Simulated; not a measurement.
# Te2Mo: element swaps in one structure

What happens to the structure of Te2Mo under Mo → W, Te → S? Each swap replaces an element on all its sites; cell and atoms are relaxed again.

Computed with an electronic-structure code (DFT r2SCAN, scalar-relativistic, plane waves, PAW, unless a step's input says otherwise).

## (1) The starting structure

The structure is hexagonal, space group P-6m2 (No. 187). Conventional cell: a = 3.560 Å, b = 3.560 Å, c = 17.524 Å, α = 90.00°, β = 90.00°, γ = 120.00°. Te (site symmetry 3m) is surrounded by 3 Mo at 2.73 Å. Mo (site symmetry -6m2) is surrounded by 6 Te at 2.73 Å.

Coordinates:

```cif
data_structure
_symmetry_space_group_name_H-M 'P-6m2'
_symmetry_Int_Tables_number 187
_cell_length_a 3.5602
_cell_length_b 3.5602
_cell_length_c 17.5241
_cell_angle_alpha 90.000
_cell_angle_beta 90.000
_cell_angle_gamma 120.000
_cell_volume 192.36
loop_
_atom_site_label
_atom_site_type_symbol
_atom_site_symmetry_multiplicity
_atom_site_Wyckoff_symbol
_atom_site_fract_x
_atom_site_fract_y
_atom_site_fract_z
_atom_site_occupancy
Te1 Te 2 h 0.33333 0.66667 0.89786 1
Mo1 Mo 1 a 0.00000 0.00000 0.00000 1
```

The structure comes from the Materials Project (structure only).

## (2) A first look at the start

File input.yaml:

```yaml
crystal:
  lattice:
    - [3.560232814, 0.0, 0.0]
    - [-1.780116407, 3.0832520603, 0.0]
    - [0.0, 0.0, 17.52405782]
  atoms:
    - { symbol: Te, position: [0.33333333, 0.66666667, 0.89785545] }
    - { symbol: Te, position: [0.33333333, 0.66666667, 0.10214455] }
    - { symbol: Mo, position: [0.0, 0.0, 0.0] }
basis:
  ecutwfc: 500
kpoints:
  mp_grid: { grid: [6, 6, 1] }
hamiltonian:
  xc: r2scan
scf:
  occupations: { method: gaussian, width: 0.1 }
output:
  forces: true
  stress: true
  eigenvalues: true
```

Started as:

```bash
$ dft run input.yaml --threads 1 --pin off --max-ram 2560MiB --backend cpu --events-out ev --progress --plain --runs-dir out
```

The log of the run:

```text
Warning: RAYON_NUM_THREADS=1 ignored (pool sized by the plan → 1); use --threads N
Engine: dft, x86_64-unknown-linux-gnu
Pseudopotentials: kind: paw
Pseudopotential: Te, paw, valence charge 16, recommended cutoff 500 eV (meta_gga), Te.paw
Pseudopotential: Mo, paw, valence charge 14, recommended cutoff 500 eV (meta_gga), Mo.paw
Functional definition: r2SCAN
  parameter k0 = 0.174
  parameter k1 = 0.065
  parameter a1 = 4.9479
  exchange = r2scan_x(k0 = k0, k1 = k1, a1 = a1)
  correlation = r2scan_c
Crystal: 3 atoms, lattice volume = 192.363 Å³
Basis set: ecut = 500 eV, 4959 PW (Γ), exchange–correlation on 108×108×512 points (64 copies of the dense FFT grid, shifted against one another)
Bands: 28, of which v1, the nominal top of the filled ones, is band 23 counted from 1 (22 counted from 0)
Symmetry: 12 space group operations
Space group: P-6m2 (ITA 187), of the structure as read, at distance tolerance 5.8e-5 Å
k-points: 7 of 36 (time reversal used)
Non-local potential: Te, projectors of the file, l = 0: 2, l = 1: 2, l = 2: 2, l = 3: 2
Non-local potential: Mo, projectors of the file, l = 0: 3, l = 1: 2, l = 2: 2, l = 3: 1
PAW form: soft (Blöchl's): semilocal exchange-correlation on the pseudo side does not see the compensation charge
PAW frozen core: Te, regenerated for the run's functional (the file was generated under x = pbe(κ = 0.804, μ = 0.2195149727645171), c = pbe(β = 0.06672455060314922))
PAW frozen core: Mo, regenerated for the run's functional (the file was generated under x = pbe(κ = 0.804, μ = 0.2195149727645171), c = pbe(β = 0.06672455060314922))
PAW one-centre angular grid: Te, 590 points (default); XC on 160 Gauss nodes
PAW one-centre angular grid: Mo, 590 points (default); XC on 160 Gauss nodes
Initial density: superposition of atomic densities (neutral atoms: chi_scale 0, normalization atom), corrected by the library's trained network
Initial wavefunctions: pseudopotential atomic-orbital guess
Functional: x = r2scan, c = r2scan; τ floored in thin density (d = 2e-4 eV/Å³)
SCF iter   1: F=—  HF=-18958.061072 eV  |F-HF|=—  |Δ(HF+E_count)|=         —  Δρ=5.12e-3  dr2=9.46e-2  dr2_τ=1.94e-2  ethr=1.77e-3  ⟨swp⟩=8.7  Hψ=969  notcnv=0
preconditioner: auto → Resta (q_TF=auto, 2.149 Å⁻¹)  ε∞=3.2  [insulator: Δε(μ)=1.116 eV  Ē_g=7.637 eV  σ=0.100 eV  W_gap=1.00  n_scr=28 (ndim 8)  ℏωp=11.4 eV  f_vac=0.584  D(μ)=0.00/eV (n_scr^D=0)  ε∞_Penn≈3.2  vacuum switching on, ρ_ref=4.2e-3 e/Å³]
SCF iter   2: F=—  HF=-18958.093551 eV  |F-HF|=—  |Δ(HF+E_count)|=   3.25e-2  Δρ=4.39e-3  dr2=9.21e-2  dr2_τ=9.83e-3  ethr=2.06e-4  ⟨swp⟩=2.0  Hψ=337  notcnv=0  defer=7
SCF iter   3: F=—  HF=-18958.084609 eV  |F-HF|=—  |Δ(HF+E_count)|=   8.94e-3  Δρ=1.96e-3  dr2=2.58e-3  dr2_τ=1.87e-4  ethr=2.00e-4  ⟨swp⟩=2.0  Hψ=238  notcnv=0
automatic band count: iteration 3 solves 27 bands in place of 28: the levels show a gap, and the empty bands left out lie too high to hold charge; the band table lists the bands solved (type scf.n_extra_bands for more)
SCF iter   4: F=—  HF=-18958.089326 eV  |F-HF|=—  |Δ(HF+E_count)|=   4.72e-3  Δρ=2.01e-4  dr2=9.70e-5  dr2_τ=1.47e-5  ethr=5.62e-6  ⟨swp⟩=2.9  Hψ=361  notcnv=0
SCF iter   5: F=—  HF=-18958.089426 eV  |F-HF|=—  |Δ(HF+E_count)|=   9.94e-5  Δρ=5.66e-5  dr2=4.20e-6  dr2_τ=8.92e-7  ethr=2.11e-7  ⟨swp⟩=3.3  Hψ=388  notcnv=0
SCF iter   6: F=—  HF=-18958.089444 eV  |F-HF|=—  |Δ(HF+E_count)|=   1.78e-5  Δρ=1.90e-5  dr2=6.05e-7  dr2_τ=2.76e-8  ethr=9.13e-9  ⟨swp⟩=2.4  Hψ=277  notcnv=0
SCF iter   7: F=-18958.089445 eV  HF=-18958.089445 eV  |F-HF|=1.02e-7  |Δ(HF+E_count)|=   1.66e-6  Δρ=3.96e-6  dr2=4.55e-8  dr2_τ=1.46e-9  ethr=2.17e-10  ⟨swp⟩=9.0  Hψ=906  notcnv=0
SCF 1 converged in 7 iterations: F = -18958.089445 eV  dr2 = 4.55e-8
SCF converged after 7 iterations
Free energy (F): -18958.089445 eV
Harris-Foulkes:  -18958.089445 eV  (|F-HF|=1.02e-7)
Internal energy: -18958.089445 eV  (E = F + TS)
E sigma→0 (E₀):  -18958.089445 eV
Fermi energy:    2.235569 eV
--- Per-component energies (eV) ---
  E_band       = -1092.875757
  E_kinetic    = 801.818518
  E_local      = -27253.275970  (includes V_loc(G=0)·N_el)
  E_nonlocal   = -476.823966
  E_hartree    = 13606.547260
  E_xc         = -408.740540
  E_vxc        = -479.461655  (∫ρ·V_xc dr)
  E_paw        = -12591.202129  (= ΣΔE_a)
  E_vpaw       = -928.948706  (= ΣTr[D̂ρ^β])
  E_aug_tail   = -0.000078  (compensation charges beyond the density's cutoff)
  E_vtau       = 30.745463  (kinetic-family band-sum trace: ∫τ·v_τ [+ j·A + Jᵃ·Aᵃ] dr)
  E_ewald      = 7363.238951
  E_core_change = 0.348507  (= ΣΔE_core)
  E_smearing   = -0.000000  (= −TS)
  E_closure    = -0.000000  (closes the sum)
  Σ components = -18958.089445   (vs F -18958.089445, Δ=0.00e0)
--- Forces (eV/Å), atoms counted from 1 ---
  atom   1  Te    -0.00000000    -0.00000000     0.00262603
  atom   2  Te     0.00000000    -0.00000000    -0.00262603
  atom   3  Mo     0.00000000     0.00000000     0.00000000
  max |Σ_I F_I| component: 0.00e0 eV/Å
--- Stress (GPa, compression-positive) ---
        0.008300       0.000000       0.000000
        0.000000       0.008300       0.000000
        0.000000       0.000000      -0.007954
  P = ⅓ Tr σ = 0.0029 GPa (0.029 kbar)
--- Band table (eV; the first three rows and the last of 7) ---
  k-point 0: bands = ["-60.9895", "-35.7485", "-35.7485", "-35.7301", "-35.7301", "-35.6714", "-35.6714", "-35.6572", "-35.6572", "-35.6409", "-35.6302", "-34.3945", "-34.2696", "-34.2696", "-11.4314", "-10.3820", "-3.5051", "-0.1479", "-0.1479", "-0.0902", "0.6645", "0.6645", "1.2594", "4.8343", "4.8343", "5.1455", "5.1455"]
  k-point 1: bands = ["-60.9873", "-35.7443", "-35.7426", "-35.7367", "-35.7250", "-35.6740", "-35.6726", "-35.6656", "-35.6577", "-35.6389", "-35.6272", "-34.3733", "-34.3049", "-34.2754", "-11.0470", "-10.1201", "-3.1094", "-0.9352", "-0.7743", "0.1558", "0.2068", "0.7765", "1.1413", "3.8098", "4.0257", "4.4433", "5.1269"]
  k-point 2: bands = ["-60.9829", "-35.7533", "-35.7352", "-35.7310", "-35.7147", "-35.6789", "-35.6779", "-35.6746", "-35.6586", "-35.6357", "-35.6213", "-34.3752", "-34.3319", "-34.2869", "-10.0798", "-9.4732", "-2.9602", "-2.1431", "-2.0107", "-0.5085", "0.1597", "0.7056", "0.8334", "3.2931", "3.4795", "4.5456", "5.4425"]
  k-point 6: bands = ["-60.9796", "-35.7591", "-35.7299", "-35.7184", "-35.7177", "-35.6954", "-35.6781", "-35.6630", "-35.6628", "-35.6359", "-35.6176", "-34.3896", "-34.3337", "-34.3015", "-9.0934", "-8.8174", "-3.0110", "-2.8887", "-2.2599", "-1.4579", "-1.3928", "-0.1687", "1.6742", "2.7969", "3.7520", "4.3222", "5.9492"]
```

Run time: 4.6 s. Hardware: 1 thread of Intel Xeon 6975P-C (Granite Rapids), shared host; peak memory 0.79 GiB.

From the probe: pressure 0.0 GPa, largest force 0.00 eV/Å, gap on this mesh 1.12 eV. By this gap the next run takes a mesh of 12×12×2 and a smearing of 0.02 eV.

## (3) Full relaxation

input.yaml: that of step 2 with these lines changed.

```diff
@@ -12,3 +12,3 @@
 kpoints:
-  mp_grid: { grid: [6, 6, 1] }
+  mp_grid: { grid: [12, 12, 2] }
 hamiltonian:
@@ -16,3 +16,3 @@
 scf:
-  occupations: { method: gaussian, width: 0.1 }
+  occupations: { method: gaussian, width: 0.02 }
 output:
@@ -21 +21,10 @@
   eigenvalues: true
+  write_density: true
+  write_potential: true
+  elf: true
+  volumetric_format: npy
+relax:
+  adjacent_minimum: "off"
+  f_tol: 0.005
+  max_steps: 80
+  cell: { stress_tol: 0.05 }
```

Started as:

```bash
$ dft run input.yaml --threads 1 --pin off --max-ram 2560MiB --backend cpu --events-out ev --progress --plain --runs-dir out
```

The log of the run, cut to the lines that bear on the results:

```text
Warning: RAYON_NUM_THREADS=1 ignored (pool sized by the plan → 1); use --threads N
[...]
[... 4 set-up lines as earlier in the session ...]
[...]
Crystal: 3 atoms, lattice volume = 192.363 Å³
Basis set: ecut = 500 eV, 4959 PW (Γ), exchange–correlation on 108×108×512 points (64 copies of the dense FFT grid, shifted against one another)
[...]
WARN: The output density's exchange-correlation potential varies sharply where the density is thin. Do not read a vacuum level from v_tot or v_xc, or from such a field of the output density. On a cell that repeats whose density bears no net charge and no dipole along the vacuum's axis use [...]
--- Band table (eV; the first three rows and the last of 38) ---
[...]
--- Relaxed structure (3 steps of the walk, 2 accepted, 1 SCFs on fresh bases) ---
  F+E_penalty+E_count = -18958.09118981 eV   max|allowed force component| = 7.714e-4 eV/Å   (the final SCF, on the basis selected at the relaxed cell)
  cell:  # Å, volume = 192.4710 Å³
    - [3.5612561746850893, 0.0, 0.0]
    - [-1.7806280873425446, 3.0841383166614804, 0.0]
    - [0.0, 0.0, 17.52380017594235]
  atoms:
    - { symbol: Te, position: [0.3333333333333334, 0.6666666666666667, 0.8979077078801332] }
    - { symbol: Te, position: [0.3333333333333334, 0.6666666666666667, 0.10209229211986674] }
    - { symbol: Mo, position: [3.7007434429898756e-17, 3.289549685743081e-17, 0.0] }
```

Run time: 72 s. Hardware: 1 thread of Intel Xeon 6975P-C (Granite Rapids), shared host; peak memory 0.9 GiB.

The steps of the relaxation:

| step | energy from step 1 (eV/cell) | largest force component (eV/Å) | pressure (GPa) | volume (Å³) |
| --- | --- | --- | --- | --- |
| 1 | 0.0000 | 0.0074 | 0.00 | 192.36 |
| 2 | 0.0001 | 0.0271 | 0.03 | 192.63 |
| 3 | 0.0000 | 0.0008 | 0.00 | 192.47 |
| 4 | 0.0000 | 0.0008 | 0.00 | 192.47 |

Step 1 is the start. Step 4 repeats the geometry before it on a plane-wave basis chosen anew for that cell, so its energy need not be comparable with the rows above. Step 2 was tried and not accepted.

|  | before | after | change |
| --- | --- | --- | --- |
| a (Å) | 3.560 | 3.561 | 0.0 % |
| b (Å) | 3.560 | 3.561 | 0.0 % |
| c (Å) | 17.524 | 17.524 | 0.0 % |
| volume (Å³/atom) | 64.12 | 64.16 | +0.1 % |
| shortest distance (Å) | 2.726 | 2.725 | 0.0 % |
| space group (0.01 Å) | P-6m2 | P-6m2 | same |

Forces and stress were held to the start's 12 operations: a distortion of lower symmetry was not tested.

Density in a lattice plane of the grid's cell (edges 3.56 and 17.52 Å, at 0.667 of the third edge), which holds Te.

Ten even steps from '0' (0.00 e/Å³) to '9' (17.10 e/Å³):
```
000000
029200
000000
000000
000000
000000
000000
000000
000000
000000
000000
000000
000000
000000
000000
000000
000000
029200
000000
000000
```
Columns run along the first of these edges and rows up along the second, over one cell in 6 and 20 even steps from the bottom left corner. Atoms in the plane (fractional): Te at (0.33, 0.90), Te at (0.33, 0.10).

ELF in the same plane.

Ten even steps from '0' (0.00) to '9' (0.86):
```
564651
622262
776770
399930
034300
000000
000000
000000
000000
000000
000000
000000
000000
000000
034300
399930
776770
622262
564651
122213
```
Columns run along the first of these edges and rows up along the second, over one cell in 6 and 20 even steps from the bottom left corner. Atoms in the plane (fractional): Te at (0.33, 0.90), Te at (0.33, 0.10).

Both are smooth fields of the valence electrons: close to the nuclei they are not physical.

The highest ELF values outside the cores: 0.88 beside Te, off the lines to its neighbours, 1.6 Å from Te; 0.66 on the Te–Mo line, 1.2 Å from Te.

## (4) The gap over the whole zone

File input.yaml:

```yaml
crystal:
  lattice:
    - [3.5612561747, 0.0, 0.0]
    - [-1.7806280873, 3.0841383167, 0.0]
    - [0.0, 0.0, 17.5238001759]
  atoms:
    - { symbol: Te, position: [0.3333333333, 0.6666666667, 0.8979077079] }
    - { symbol: Te, position: [0.3333333333, 0.6666666667, 0.1020922921] }
    - { symbol: Mo, position: [0.0, 0.0, 0.0] }
basis:
  ecutwfc: 500
kpoints:
  mp_grid: { grid: [12, 12, 2] }
  band_path: { path: [VBM, CBM], npoints: 2 }
hamiltonian:
  xc: r2scan
scf:
  occupations: { method: gaussian, width: 0.02 }
output:
  forces: true
  stress: true
  eigenvalues: true
checkpoint:
  read: start.run
  write: ck
  compress: false
  write_wavefunctions: false
  write_every: 100000
```

Started as:

```bash
$ dft run input.yaml --threads 1 --pin off --max-ram 2560MiB --backend cpu --events-out ev --progress --plain --runs-dir out
```

The log of the run, cut to the lines that bear on the results:

```text
[...]
SCF converged after 2 iterations
Free energy (F): -18958.091190 eV
[...]
E sigma→0 (E₀):  -18958.091190 eV
Fermi energy:    2.229281 eV
[...]
--- Forces (eV/Å), atoms counted from 1 ---
  atom   1  Te     0.00000000    -0.00000000    -0.00077117
  atom   2  Te     0.00000000    -0.00000000     0.00077117
  atom   3  Mo    -0.00000000     0.00000000     0.00000000
[...]
--- Stress (GPa, compression-positive) ---
        0.003315      -0.000000       0.000000
       -0.000000       0.003315       0.000000
        0.000000       0.000000       0.002269
  P = ⅓ Tr σ = 0.0030 GPa (0.030 kbar)
--- Band table (eV; the first three rows and the last of 38) ---
[...]
```

Run time: 19 s. Hardware: 1 thread of Intel Xeon 6975P-C (Granite Rapids), shared host; peak memory 0.87 GiB.

start.run is the saved state of the run that this one goes on from.

Valence top (0.333, 0.333, 0.000), conduction bottom (0.333, 0.333, 0.000) in fractional k; the gap is 1.121 eV.

## (5) The substitution Mo → W, Te → S

WS2 starts from the relaxed positions of Te2Mo, with all lengths scaled by 0.907, a guess from tabulated radii.

## (6) A first look at the start (WS2)

File input.yaml:

```yaml
crystal:
  lattice:
    - [3.230101216, 0.0, 0.0]
    - [-1.615050608, 2.7973497098, 0.0]
    - [0.0, 0.0, 15.8942927664]
  atoms:
    - { symbol: S, position: [0.3333333333, 0.6666666667, 0.8979077079] }
    - { symbol: S, position: [0.3333333333, 0.6666666667, 0.1020922921] }
    - { symbol: W, position: [0.0, 0.0, 0.0] }
basis:
  ecutwfc: 500
kpoints:
  mp_grid: { grid: [6, 6, 1] }
hamiltonian:
  xc: r2scan
scf:
  occupations: { method: gaussian, width: 0.1 }
output:
  forces: true
  stress: true
  eigenvalues: true
```

Started as:

```bash
$ dft run input.yaml --threads 1 --pin off --max-ram 2560MiB --backend cpu --events-out ev --progress --plain --runs-dir out
```

The log of the run:

```text
Warning: RAYON_NUM_THREADS=1 ignored (pool sized by the plan → 1); use --threads N
[... 2 set-up lines as earlier in the session ...]
Pseudopotential: S, paw, valence charge 6, recommended cutoff 500 eV (meta_gga), S.paw
Pseudopotential: W, paw, valence charge 14, recommended cutoff 500 eV (meta_gga), W.paw
[... 6 set-up lines as earlier in the session ...]
Crystal: 3 atoms, lattice volume = 143.616 Å³
Basis set: ecut = 500 eV, 3615 PW (Γ), exchange–correlation on 96×96×480 points (64 copies of the dense FFT grid, shifted against one another)
Bands: 17, of which v1, the nominal top of the filled ones, is band 13 counted from 1 (12 counted from 0)
[... 1 set-up line as earlier in the session ...]
Space group: P-6m2 (ITA 187), of the structure as read, at distance tolerance 5.2e-5 Å
k-points: 7 of 36 (time reversal used)
Non-local potential: S, projectors of the file, l = 0: 2, l = 1: 2, l = 2: 2
Non-local potential: W, projectors of the file, l = 0: 3, l = 1: 2, l = 2: 2, l = 3: 1
[... 1 set-up line as earlier in the session ...]
PAW frozen core: S, regenerated for the run's functional (the file was generated under x = pbe(κ = 0.804, μ = 0.2195149727645171), c = pbe(β = 0.06672455060314922))
PAW frozen core: W, regenerated for the run's functional (the file was generated under x = pbe(κ = 0.804, μ = 0.2195149727645171), c = pbe(β = 0.06672455060314922))
PAW one-centre angular grid: S, 302 points (default); XC on 160 Gauss nodes
PAW one-centre angular grid: W, 590 points (default); XC on 160 Gauss nodes
[... 3 set-up lines as earlier in the session ...]
SCF iter   1: F=—  HF=-12211.397498 eV  |F-HF|=—  |Δ(HF+E_count)|=         —  Δρ=4.61e-3  dr2=1.89e-2  dr2_τ=6.41e-2  ethr=1.77e-3  ⟨swp⟩=8.6  Hψ=785  notcnv=0
preconditioner: auto → none  [insulator: Δε(μ)=1.870 eV  Ē_g=8.724 eV  σ=0.100 eV  W_gap=1.00  n_scr=10 (ndim 8)  ℏωp=13.1 eV  f_vac=0.580  D(μ)=0.00/eV (n_scr^D=0)  ε∞_Penn≈3.3]
SCF iter   2: F=—  HF=-12211.466811 eV  |F-HF|=—  |Δ(HF+E_count)|=   6.93e-2  Δρ=3.82e-3  dr2=4.85e-2  dr2_τ=2.72e-3  ethr=7.25e-5  ⟨swp⟩=2.3  Hψ=301  notcnv=0
SCF iter   3: F=—  HF=-12211.462520 eV  |F-HF|=—  |Δ(HF+E_count)|=   4.29e-3  Δρ=2.22e-3  dr2=7.74e-3  dr2_τ=6.18e-4  ethr=7.25e-5  ⟨swp⟩=2.1  Hψ=195  notcnv=0
SCF iter   4: F=—  HF=-12211.464506 eV  |F-HF|=—  |Δ(HF+E_count)|=   1.99e-3  Δρ=7.35e-4  dr2=4.21e-4  dr2_τ=4.55e-5  ethr=2.98e-5  ⟨swp⟩=2.0  Hψ=167  notcnv=0
SCF iter   5: F=—  HF=-12211.465025 eV  |F-HF|=—  |Δ(HF+E_count)|=   5.20e-4  Δρ=1.44e-4  dr2=4.59e-5  dr2_τ=1.79e-6  ethr=1.62e-6  ⟨swp⟩=2.6  Hψ=227  notcnv=0
SCF iter   6: F=—  HF=-12211.465050 eV  |F-HF|=—  |Δ(HF+E_count)|=   2.51e-5  Δρ=3.59e-5  dr2=1.16e-6  dr2_τ=9.01e-8  ethr=1.76e-7  ⟨swp⟩=2.3  Hψ=170  notcnv=0
SCF iter   7: F=-12211.465054 eV  HF=-12211.465054 eV  |F-HF|=9.02e-8  |Δ(HF+E_count)|=   3.59e-6  Δρ=7.84e-6  dr2=5.94e-8  dr2_τ=4.84e-9  ethr=3.85e-10  ⟨swp⟩=7.0  Hψ=825  notcnv=0
SCF 1 converged in 7 iterations: F = -12211.465054 eV  dr2 = 5.94e-8
SCF converged after 7 iterations
Free energy (F): -12211.465054 eV
Harris-Foulkes:  -12211.465054 eV  (|F-HF|=9.02e-8)
Internal energy: -12211.465054 eV  (E = F + TS)
E sigma→0 (E₀):  -12211.465054 eV
Fermi energy:    1.312563 eV
--- Per-component energies (eV) ---
  E_band       = -478.680725
  E_kinetic    = 659.977210
  E_local      = -10767.133392  (includes V_loc(G=0)·N_el)
  E_nonlocal   = 57.439382
  E_hartree    = 5069.210688
  E_xc         = -430.743201
  E_vxc        = -446.568835  (∫ρ·V_xc dr)
  E_paw        = -9811.781494  (= ΣΔE_a)
  E_vpaw       = -143.177437  (= ΣTr[D̂ρ^β])
  E_aug_tail   = -0.000044  (compensation charges beyond the density's cutoff)
  E_vtau       = 22.364035  (kinetic-family band-sum trace: ∫τ·v_τ [+ j·A + Jᵃ·Aᵃ] dr)
  E_ewald      = 3012.373280
  E_core_change = -0.807482  (= ΣΔE_core)
  E_smearing   = -0.000000  (= −TS)
  E_closure    = -0.000000  (closes the sum)
  Σ components = -12211.465054   (vs F -12211.465054, Δ=0.00e0)
--- Forces (eV/Å), atoms counted from 1 ---
  atom   1  S     -0.00000000     0.00000000     1.47931364
  atom   2  S      0.00000000     0.00000000    -1.47931364
  atom   3  W      0.00000000    -0.00000000    -0.00000000
  max |Σ_I F_I| component: 1.85e-17 eV/Å
--- Stress (GPa, compression-positive) ---
       -3.410434      -0.000000      -0.000000
        0.000000      -3.410434       0.000000
       -0.000000       0.000000      -5.356280
  P = ⅓ Tr σ = -4.0590 GPa (-40.590 kbar)
--- Band table (eV; the first three rows and the last of 7) ---
  k-point 0: bands = ["-75.7009", "-39.2702", "-39.1443", "-39.1443", "-14.6986", "-13.2496", "-5.9607", "-2.3478", "-2.3478", "-1.8943", "-1.2007", "-1.2007", "0.2328", "3.2529", "3.2529", "3.2654", "3.2654"]
  k-point 1: bands = ["-75.6972", "-39.2571", "-39.2180", "-39.1617", "-14.2800", "-13.0761", "-5.4478", "-3.3566", "-2.7876", "-1.9619", "-1.7801", "-1.1696", "-0.0654", "2.6619", "2.9730", "3.2140", "3.8966"]
  k-point 2: bands = ["-75.6899", "-39.3627", "-39.2306", "-39.1962", "-13.3000", "-12.6801", "-5.2833", "-4.1652", "-4.0991", "-2.6171", "-1.7236", "-1.2391", "-0.8094", "2.8867", "2.8953", "4.0254", "4.6729"]
  k-point 6: bands = ["-75.6844", "-39.3587", "-39.3347", "-39.2108", "-12.3967", "-12.2919", "-5.2174", "-4.9401", "-4.0414", "-3.5652", "-2.9513", "-2.1863", "0.3661", "2.2590", "3.6715", "4.2412", "5.7117"]
```

It took 3.1 s on 1 thread of Intel Xeon 6975P-C (Granite Rapids), shared host; peak memory 0.65 GiB.

Read-out: pressure -4.1 GPa, largest force 1.48 eV/Å, gap on this mesh 1.89 eV. With stress or forces this large, a rough relaxation on a coarse mesh goes ahead of the careful one.

(Continued in part 2 of 2.)
